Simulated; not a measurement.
**WS₂: energy over the lattice constants a and c**

Aim: map the energy of WS2 (P-6m2, No. 187; 3 atoms in the cell) over two coordinates, and find its wells, ridges and stiffness.

Method: DFT PBE+D3(BJ), scalar-relativistic, plane waves, PAW.

5 further runs of the same task are left out: 5 set aside as unsound or not needed.

### 1 The system as given

It takes space group P-6m2 (No. 187, hexagonal). Conventional cell: a = 3.160 Å, b = 3.160 Å, c = 16.940 Å, α = 90.00°, β = 90.00°, γ = 120.00°. Around W (site symmetry -6m2) lie 6 S at 2.41 Å. S (site symmetry 3m) is surrounded by 3 W at 2.41 Å.

Coordinates:

```cif
data_structure
_symmetry_space_group_name_H-M 'P-6m2'
_symmetry_Int_Tables_number 187
_cell_length_a 3.1599
_cell_length_b 3.1599
_cell_length_c 16.9398
_cell_angle_alpha 90.000
_cell_angle_beta 90.000
_cell_angle_gamma 120.000
_cell_volume 146.48
loop_
_atom_site_label
_atom_site_type_symbol
_atom_site_symmetry_multiplicity
_atom_site_Wyckoff_symbol
_atom_site_fract_x
_atom_site_fract_y
_atom_site_fract_z
_atom_site_occupancy
W1 W 1 c 0.33333 0.66667 0.00000 1
S1 S 2 i 0.66667 0.33333 0.90696 1
```

It goes back to an entry of the Materials Project, which need not be the stable form.

It is the result of an earlier relaxation at this level (volume 48.83 Å³/atom; gap on the mesh: 1.92 eV).

### 2 The grid

The energy is mapped over the lattice constants a and c of the conventional cell.

- lattice constant a (and b): 5 values from 2.94 to 3.38 Å
- lattice constant c: 5 values from 15.42 to 18.46 Å

Relaxed at each point: the atoms inside the fixed cell. Energies count from the relaxed crystal. Points are written as (first, second).

Of the runs on the grid, 8 are shown in the steps below; the others differ only in the two coordinates.

### 3 The run at (2.94 Å, 15.42 Å)

input.yaml reads:

```yaml
crystal:
  lattice:
    - [2.9387, 0.0, 0.0]
    - [-1.46935, 2.5449888541, 0.0]
    - [0.0, 0.0, 15.4153]
  atoms:
    - { symbol: W, position: [0.3333333333, 0.6666666667, 0.0] }
    - { symbol: S, position: [0.6666666667, 0.3333333333, 0.9069649217] }
    - { symbol: S, position: [0.6666666667, 0.3333333333, 0.0930350783] }
basis:
  ecutwfc: 420
kpoints:
  mp_grid: { grid: [12, 12, 2] }
hamiltonian:
  xc: pbe
  pseudopotentials: { kind: paw, paw: { folder: soft_1 } }
  dispersion: d3bj
scf:
  occupations: { method: gaussian, width: 0.05 }
output:
  forces: true
  stress: true
  eigenvalues: true
relax:
  adjacent_minimum: "off"
  f_tol: 0.01
  max_steps: 30
```

Launch:

```bash
dft run input.yaml --threads 1 --pin off --max-ram 2048MiB --backend cpu --events-out ev --progress --plain --runs-dir out
```

What it wrote, shortened:

```text
Warning: output.stress: scf.convergence.dr2_threshold = 1e-7 eV (the SCF's general default) is looser than the 3e-10 eV advised for a printed stress (1e-10 eV for each atom of the cell: 3). What an SCF threshold leaves in a stress goes as its square root, and in the free energy as the [...]
Warning: RAYON_NUM_THREADS=1 ignored (pool sized by the plan → 1); use --threads N
[...]
Pseudopotentials: kind: paw
Pseudopotential: W, paw, valence charge 14, recommended cutoff 420 eV (normal), <dir>
Pseudopotential: S, paw, valence charge 6, recommended cutoff 420 eV (normal), <dir>
Functional definition: PBE
[...]
Crystal: 3 atoms, lattice volume = 115.290 Å³
Basis set: ecut = 420 eV, 2223 PW (Γ), exchange–correlation on 40×40×216 points (8 copies of the dense FFT grid, shifted against one another)
[...]
  atom   3  S     -0.00000000     0.00000000    -0.00059695
[...]
--- Stress (GPa, compression-positive) ---
       11.195903      -0.000000       0.000000
        0.000000      11.195903       0.000000
        0.000000       0.000000      -0.034222
  P = ⅓ Tr σ = 7.4525 GPa (74.525 kbar)
--- Band table (eV; the first three rows and the last of 38) ---
  k-point 0: bands = ["-71.5036", "-35.9613", "-35.4555", "-35.4555", "-13.4250", "-11.8792", "-5.0799", "-0.9233", "-0.0872", "-0.0872", "0.9282", "1.4430", "1.4430", "5.6562", "5.6562", "5.7989", "5.7989"]
[...]
--- Relaxed structure (5 steps of the walk, 5 accepted, 0 SCFs on fresh bases) ---
  F+E_penalty+E_count = -12192.90046837 eV   max|allowed force component| = 5.969e-4 eV/Å
  atoms:
    - { symbol: W, position: [0.33333333333333326, 0.6666666666666665, 1.2003475168881527e-18] }
    - { symbol: S, position: [0.6666666666666666, 0.33333333333333326, 0.8922222138061402] }
    - { symbol: S, position: [0.6666666666666666, 0.33333333333333326, 0.10777778619385954] }
```

Run time: 79 s. Hardware: 1 thread of Arm Neoverse N1, shared host; peak memory 0.4 GiB.

Step by step:

```csv
step,energy from step 1 (eV/cell),largest force component (eV/Å)
1,0.0000,6.4604
2,-1.3121,0.7100
3,-1.3345,0.0699
4,-1.3347,0.0005
5,-1.3347,0.0006
```

Step 1 is the start.

Energy on the map's scale: 186 meV/atom.

### 4 Grid point (3.16 Å, 15.42 Å)

input.yaml, as its differences from that of step 3:

```diff
@@ -2,4 +2,4 @@
   lattice:
-    - [2.9387, 0.0, 0.0]
-    - [-1.46935, 2.5449888541, 0.0]
+    - [3.1598870966, 0.0, 0.0]
+    - [-1.5799435483, 2.7365424987, 0.0]
     - [0.0, 0.0, 15.4153]
```

Launch:

```bash
dft run input.yaml --threads 1 --pin off --max-ram 2048MiB --backend cpu --events-out ev --progress --plain --runs-dir out
```

What it wrote, shortened:

```text
[...]
relax step   5: F+E_penalty+E_count = -12193.45990811 eV  Δ(F+E_penalty+E_count) = -4.357e-5 eV  max|allowed force component| = 1.722e-4 eV/Å  Δτ_max = 0.0015 Å  (5 SCF iters, accepted)
SCF converged after 5 iterations
Free energy (F): -12193.459908 eV
[...]
E sigma→0 (E₀):  -12193.459908 eV
Fermi energy:    1.952516 eV
[...]
--- Forces (eV/Å), atoms counted from 1 ---
[...]
--- Relaxed structure (5 steps of the walk, 5 accepted, 0 SCFs on fresh bases) ---
  F+E_penalty+E_count = -12193.45990811 eV   max|allowed force component| = 1.722e-4 eV/Å
  atoms:
    - { symbol: W, position: [0.3333333333333333, 0.6666666666666666, 1.6504778357212102e-18] }
    - { symbol: S, position: [0.6666666666666665, 0.3333333333333333, 0.8977658620204017] }
    - { symbol: S, position: [0.6666666666666665, 0.3333333333333333, 0.10223413797959834] }
```

Wall time 75 s (1 thread of Arm Neoverse N1, shared host); peak memory 0.38 GiB.

On the map this point reads −0.49 meV/atom.

### 5 The run at (3.27 Å, 15.42 Å)

input.yaml, as its differences from that of step 4:

```diff
@@ -2,4 +2,4 @@
   lattice:
-    - [3.1598870966, 0.0, 0.0]
-    - [-1.5799435483, 2.7365424987, 0.0]
+    - [3.2705, 0.0, 0.0]
+    - [-1.63525, 2.8323360831, 0.0]
     - [0.0, 0.0, 15.4153]
```

Launch:

```bash
dft run input.yaml --threads 1 --pin off --max-ram 2048MiB --backend cpu --events-out ev --progress --plain --runs-dir out
```

What it wrote, shortened:

```text
[...]
relax step   5: F+E_penalty+E_count = -12193.34636344 eV  Δ(F+E_penalty+E_count) = -5.257e-8 eV  max|allowed force component| = 2.794e-5 eV/Å  Δτ_max = 0.0000 Å  (3 SCF iters, accepted)
SCF converged after 3 iterations
Free energy (F): -12193.346363 eV
[...]
E sigma→0 (E₀):  -12193.346363 eV
Fermi energy:    1.330867 eV
[...]
--- Forces (eV/Å), atoms counted from 1 ---
[...]
--- Relaxed structure (5 steps of the walk, 5 accepted, 0 SCFs on fresh bases) ---
  F+E_penalty+E_count = -12193.34636344 eV   max|allowed force component| = 2.794e-5 eV/Å
  atoms:
    - { symbol: W, position: [0.33333333333333337, 0.6666666666666667, 6.001737584440764e-19] }
    - { symbol: S, position: [0.6666666666666665, 0.33333333333333337, 0.9002125787113907] }
    - { symbol: S, position: [0.6666666666666665, 0.33333333333333337, 0.09978742128860939] }
```

It took 78 s on 1 thread of Arm Neoverse N1, shared host; peak memory 0.38 GiB.

That is 37 meV/atom from the zero.

[end of part 1 of 3]
